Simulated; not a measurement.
# C₂₃H₂₆F₆INO₄S₂: one molecule under many settings, part 2 of 2

Gaussian basis; the settings change from run to run.

## Step 3: r2SCAN/def2-SVP

Set apart from the defaults: atoms shaken by 0.03 Å, density fitting with def2-universal-jkfit, rVV10 dispersion.

Contents of in.yaml:

```yaml
crystal:
  periodic: [false, false, false]
  atoms:
    - {symbol: C, position_ang: [-5.583533, 0.725567, -0.840784]}
    - {symbol: C, position_ang: [-5.051641, 0.500639, 0.519263]}
    - {symbol: C, position_ang: [-6.183074, 0.884086, 1.598206]}
    - {symbol: C, position_ang: [-4.855645, -1.009326, 0.625279]}
    - {symbol: C, position_ang: [-3.780980, 1.196365, 0.885058]}
    - {symbol: C, position_ang: [-3.246633, 2.196712, 0.071817]}
    - {symbol: C, position_ang: [-1.985509, 2.820118, 0.448297]}
    - {symbol: C, position_ang: [-1.359494, 2.501097, 1.525052]}
    - {symbol: I, position_ang: [0.511457, 3.364580, 1.891865]}
    - {symbol: C, position_ang: [2.003119, 1.981671, 1.031229]}
    - {symbol: C, position_ang: [2.202867, 2.037973, -0.366866]}
    - {symbol: C, position_ang: [3.163378, 1.184782, -0.884621]}
    - {symbol: C, position_ang: [3.823702, 0.300330, -0.034100]}
    - {symbol: C, position_ang: [5.000332, -0.606775, -0.678629]}
    - {symbol: C, position_ang: [4.391005, -1.343520, -1.983748]}
    - {symbol: C, position_ang: [5.412762, -1.664602, 0.308549]}
    - {symbol: C, position_ang: [6.176618, 0.283015, -1.008263]}
    - {symbol: C, position_ang: [3.560848, 0.200728, 1.245795]}
    - {symbol: C, position_ang: [2.540431, 1.071386, 1.791848]}
    - {symbol: C, position_ang: [-1.896846, 1.591682, 2.430265]}
    - {symbol: C, position_ang: [-3.122379, 0.900533, 2.086166]}
    - {symbol: H, position_ang: [-5.853216, 1.870913, -0.943802]}
    - {symbol: H, position_ang: [-6.494075, 0.220986, -1.110246]}
    - {symbol: H, position_ang: [-4.778980, 0.529666, -1.588561]}
    - {symbol: H, position_ang: [-7.079368, 0.335650, 1.387093]}
    - {symbol: H, position_ang: [-6.356260, 1.903218, 1.551635]}
    - {symbol: H, position_ang: [-5.836153, 0.612688, 2.642339]}
    - {symbol: H, position_ang: [-4.025791, -1.371748, -0.060226]}
    - {symbol: H, position_ang: [-4.524914, -1.439085, 1.645365]}
    - {symbol: H, position_ang: [-5.706720, -1.648305, 0.383057]}
    - {symbol: H, position_ang: [-3.720245, 2.397857, -0.871380]}
    - {symbol: H, position_ang: [-1.575131, 3.511739, -0.336895]}
    - {symbol: H, position_ang: [1.711330, 2.791730, -1.011028]}
    - {symbol: H, position_ang: [3.428816, 1.293649, -1.956196]}
    - {symbol: H, position_ang: [3.575062, -1.980888, -1.795498]}
    - {symbol: H, position_ang: [5.255676, -1.894148, -2.446977]}
    - {symbol: H, position_ang: [4.155107, -0.644403, -2.755796]}
    - {symbol: H, position_ang: [6.237843, -2.410902, -0.159193]}
    - {symbol: H, position_ang: [5.918535, -1.300618, 1.218219]}
    - {symbol: H, position_ang: [4.544803, -2.437451, 0.604371]}
    - {symbol: H, position_ang: [6.579185, 0.755515, -0.102523]}
    - {symbol: H, position_ang: [5.885011, 1.061105, -1.740547]}
    - {symbol: H, position_ang: [7.029034, -0.278518, -1.416693]}
    - {symbol: H, position_ang: [3.932673, -0.588046, 1.908770]}
    - {symbol: H, position_ang: [2.210360, 0.933195, 2.843446]}
    - {symbol: H, position_ang: [-1.290241, 1.277189, 3.362403]}
    - {symbol: H, position_ang: [-3.427762, 0.165626, 2.774652]}
    - {symbol: O, position_ang: [0.204353, -0.870910, 2.348667]}
    - {symbol: S, position_ang: [-0.427468, -1.178470, 1.050201]}
    - {symbol: O, position_ang: [-1.803802, -1.779548, 1.138841]}
    - {symbol: N, position_ang: [-0.259094, 0.149107, 0.108657]}
    - {symbol: S, position_ang: [-0.857740, 0.117460, -1.369089]}
    - {symbol: O, position_ang: [-0.496690, 1.501243, -2.060619]}
    - {symbol: O, position_ang: [-2.274213, -0.369986, -1.574494]}
    - {symbol: C, position_ang: [0.184075, -1.184526, -2.248282]}
    - {symbol: F, position_ang: [-0.307031, -1.396573, -3.458363]}
    - {symbol: F, position_ang: [1.427283, -0.754788, -2.324789]}
    - {symbol: C, position_ang: [0.170781, -2.580154, -1.396498]}
    - {symbol: F, position_ang: [-1.066443, -3.098764, -1.512945]}
    - {symbol: F, position_ang: [1.071481, -3.438779, -1.988141]}
    - {symbol: C, position_ang: [0.538903, -2.483690, 0.108024]}
    - {symbol: F, position_ang: [0.437488, -3.645629, 0.646540]}
    - {symbol: F, position_ang: [1.914470, -2.094602, 0.098228]}
basis:
  gaussian: {orbitals: def2-SVP, fitting: {mean_field: def2-universal-jkfit}}
hamiltonian: {xc: {name: r2SCAN}, dispersion: rvv10}
```

Command:

```
> dft run in.yaml --threads 2 --pin off --events-out ev --progress --plain --max-ram 32768MiB --backend cuda --devices 0, --max-vram 18GiB
```

The program printed:

```text
Functional definition: r2SCAN+rVV10
  name "r2SCAN+rVV10"
  cite "Furness, Kaplan, Ning, Perdew & Sun, J. Phys. Chem. Lett. 11, 8208 (2020) doi:10.1021/acs.jpclett.0c02405"
  cite "Furness, Kaplan, Ning, Perdew & Sun, J. Phys. Chem. Lett. 11, 9248 (2020) doi:10.1021/acs.jpclett.0c03077"
  cite "Vydrov & Van Voorhis, J. Chem. Phys. 133, 244103 (2010) doi:10.1063/1.3521275"
  cite "Sabatini, Gorni & de Gironcoli, Phys. Rev. B 87, 041108(R) (2013) doi:10.1103/PhysRevB.87.041108"
  cite "Ning et al., Phys. Rev. B 106, 075422 (2022) doi:10.1103/PhysRevB.106.075422"
  parent "r2scan"
  parameter k0 = 0.174
  parameter k1 = 0.065
  parameter a1 = 4.9479
  exchange = r2scan_x(k0 = k0, k1 = k1, a1 = a1)
  correlation = r2scan_c + rvv10(11.95, 0.0093)
3514 factors; integrals over basis functions are off by at most 2.6e-1 eV
mean field evaluation 1: about -79872.3484 eV, gradient 1.7e2 eV
mean field evaluation 2: about -79540.6224 eV, gradient 4.0e2 eV
mean field evaluation 4: about -79931.8105 eV, gradient 4.5e1 eV
mean field evaluation 8: about -79936.4488 eV, gradient 1.7e0 eV
mean field evaluation 16: about -79936.5070 eV, gradient 6.4e-3 eV
mean field -79936.50699251 eV, -2937.6124490641 hartree, gradient 2.4e-5 eV, S^2 0.000000; 0 other end points of the search recorded, 0 dependent functions left out
reference -79936.50701380 eV, -2937.6124498467 hartree; 157, 157 occupied and 511, 511 virtual orbitals, 3514 factors
Total energy: -79936.50701380 eV, -2937.6124498467 hartree
```

Wall time 13 s (1 × H100 (card shared with other runs) with 2 threads of AMD EPYC 7R13, shared host); peak host memory 1.2 GiB.

## Step 4: RPBE/def2-SVP

Options: atoms shaken by 0.03 Å, density fitting with def2-universal-jkfit.

Contents of in.yaml:

```yaml
crystal:
  periodic: [false, false, false]
  atoms:
    - {symbol: C, position_ang: [-5.575233, 0.776268, -0.877166]}
    - {symbol: C, position_ang: [-5.061427, 0.513283, 0.591302]}
    - {symbol: C, position_ang: [-6.159435, 0.920999, 1.595285]}
    - {symbol: C, position_ang: [-4.829421, -1.086996, 0.656927]}
    - {symbol: C, position_ang: [-3.710816, 1.176942, 0.887986]}
    - {symbol: C, position_ang: [-3.223504, 2.167112, -0.003510]}
    - {symbol: C, position_ang: [-2.017653, 2.834617, 0.268564]}
    - {symbol: C, position_ang: [-1.404823, 2.515691, 1.466120]}
    - {symbol: I, position_ang: [0.571658, 3.337928, 1.879042]}
    - {symbol: C, position_ang: [1.938158, 1.908557, 1.012380]}
    - {symbol: C, position_ang: [2.230593, 2.084636, -0.406110]}
    - {symbol: C, position_ang: [3.184932, 1.207366, -0.891552]}
    - {symbol: C, position_ang: [3.944629, 0.245980, -0.098159]}
    - {symbol: C, position_ang: [4.973535, -0.603354, -0.719479]}
    - {symbol: C, position_ang: [4.430326, -1.320132, -1.990037]}
    - {symbol: C, position_ang: [5.443651, -1.686786, 0.253115]}
    - {symbol: C, position_ang: [6.189934, 0.278012, -1.025777]}
    - {symbol: C, position_ang: [3.521404, 0.170184, 1.318626]}
    - {symbol: C, position_ang: [2.549420, 1.025647, 1.770115]}
    - {symbol: C, position_ang: [-1.875101, 1.560787, 2.461618]}
    - {symbol: C, position_ang: [-3.134566, 0.893941, 2.065593]}
    - {symbol: H, position_ang: [-5.854897, 1.874664, -0.991398]}
    - {symbol: H, position_ang: [-6.486009, 0.189198, -1.029939]}
    - {symbol: H, position_ang: [-4.759914, 0.547292, -1.663282]}
    - {symbol: H, position_ang: [-7.075768, 0.343030, 1.383954]}
    - {symbol: H, position_ang: [-6.345636, 1.938911, 1.587599]}
    - {symbol: H, position_ang: [-5.870733, 0.642945, 2.619168]}
    - {symbol: H, position_ang: [-3.997587, -1.339488, -0.024789]}
    - {symbol: H, position_ang: [-4.512604, -1.386138, 1.608080]}
    - {symbol: H, position_ang: [-5.750333, -1.667734, 0.355973]}
    - {symbol: H, position_ang: [-3.675592, 2.389655, -0.884682]}
    - {symbol: H, position_ang: [-1.621122, 3.564216, -0.296152]}
    - {symbol: H, position_ang: [1.745837, 2.770139, -1.035342]}
    - {symbol: H, position_ang: [3.459428, 1.292283, -1.959420]}
    - {symbol: H, position_ang: [3.578530, -1.967706, -1.746714]}
    - {symbol: H, position_ang: [5.257502, -1.973288, -2.401244]}
    - {symbol: H, position_ang: [4.147552, -0.588899, -2.730080]}
    - {symbol: H, position_ang: [6.183603, -2.353789, -0.158989]}
    - {symbol: H, position_ang: [5.826687, -1.311190, 1.228644]}
    - {symbol: H, position_ang: [4.571356, -2.399700, 0.622043]}
    - {symbol: H, position_ang: [6.536023, 0.839285, -0.139410]}
    - {symbol: H, position_ang: [5.938329, 1.068040, -1.727696]}
    - {symbol: H, position_ang: [7.009062, -0.325595, -1.442285]}
    - {symbol: H, position_ang: [3.935924, -0.561408, 1.957860]}
    - {symbol: H, position_ang: [2.264860, 0.936207, 2.937388]}
    - {symbol: H, position_ang: [-1.333928, 1.262130, 3.289413]}
    - {symbol: H, position_ang: [-3.429932, 0.140279, 2.779353]}
    - {symbol: O, position_ang: [0.255577, -0.925975, 2.311612]}
    - {symbol: S, position_ang: [-0.400144, -1.216446, 1.085654]}
    - {symbol: O, position_ang: [-1.804135, -1.823500, 1.094893]}
    - {symbol: N, position_ang: [-0.304932, 0.145202, 0.048859]}
    - {symbol: S, position_ang: [-0.916653, 0.141990, -1.389267]}
    - {symbol: O, position_ang: [-0.476232, 1.417631, -2.059103]}
    - {symbol: O, position_ang: [-2.226635, -0.325332, -1.617147]}
    - {symbol: C, position_ang: [0.153875, -1.196033, -2.234448]}
    - {symbol: F, position_ang: [-0.338424, -1.437768, -3.424077]}
    - {symbol: F, position_ang: [1.383021, -0.736849, -2.351385]}
    - {symbol: C, position_ang: [0.175513, -2.582361, -1.430998]}
    - {symbol: F, position_ang: [-1.075069, -3.094761, -1.418340]}
    - {symbol: F, position_ang: [1.051630, -3.396177, -2.033088]}
    - {symbol: C, position_ang: [0.542968, -2.428970, 0.052657]}
    - {symbol: F, position_ang: [0.363467, -3.656314, 0.653702]}
    - {symbol: F, position_ang: [1.896972, -2.124606, 0.146491]}
basis:
  gaussian: {orbitals: def2-SVP, fitting: {mean_field: def2-universal-jkfit}}
hamiltonian: {xc: {name: RPBE}}
scf: {omitted_lower_state_checks: [starts]}
```

Same command.

The program printed:

```text
Functional definition: RPBE
  name "RPBE"
  cite "Hammer, Hansen & Nørskov, Phys. Rev. B 59, 7413 (1999) doi:10.1103/PhysRevB.59.7413"
  cite "Perdew, Burke & Ernzerhof, Phys. Rev. Lett. 77, 3865 (1996) doi:10.1103/PhysRevLett.77.3865"
  parameter kappa = 0.804
  parameter beta = 0.06672455060314922
  exchange = rpbe_x(kappa = kappa, mu = beta*pi^2/3)
  correlation = pbe_c(beta = beta)
these checks for a lower state are left out or cut short: starts
3514 factors; integrals over basis functions are off by at most 2.4e-1 eV
mean field evaluation 1: about -79900.4172 eV, gradient 1.7e2 eV
mean field evaluation 2: about -79527.9008 eV, gradient 4.1e2 eV
mean field evaluation 4: about -79963.1731 eV, gradient 5.7e1 eV
mean field evaluation 8: about -79970.4526 eV, gradient 2.4e0 eV
mean field evaluation 16: about -79970.4626 eV, gradient 7.1e-3 eV
mean field -79970.46258280 eV, -2938.8602939913 hartree, gradient 1.4e-5 eV, S^2 0.000000; 0 other end points of the search recorded, 0 dependent functions left out
reference -79970.46265277 eV, -2938.8602965629 hartree; 157, 157 occupied and 511, 511 virtual orbitals, 3514 factors
Total energy: -79970.46265277 eV, -2938.8602965629 hartree
Checks for a lower state left out: starts
```

Run time: 9 s. Hardware: 1 × H100 (card shared with other runs) with 2 threads of AMD EPYC 7R13, shared host.

## Step 5: All runs side by side

```csv
level,charge,multiplicity,geometry,functions,energy (eV),time
BHLYP/def2-SVP,0,1,relaxed,668,-79945.033,16 s
r2SCAN/def2-SVP,0,1,shaken,668,-79936.507,13 s
RPBE/def2-SVP,0,1,shaken,668,-79970.463,9 s
```

## Step 6: Outcome

What follows sums up all 2 parts.

| quantity | value |
| --- | --- |
| runs | 3 |
| quickest | RPBE/def2-SVP, 9 s |
| slowest | BHLYP/def2-SVP, 16 s |

The runs differ in state or geometry as well as level, so their energies can't be set against each other. The times lie within a factor of two. At the PBE-D4/def2-SVP geometry and in the same state, runs without warnings or point charges leave forces up to 2.39 eV/Å (BHLYP/def2-SVP).
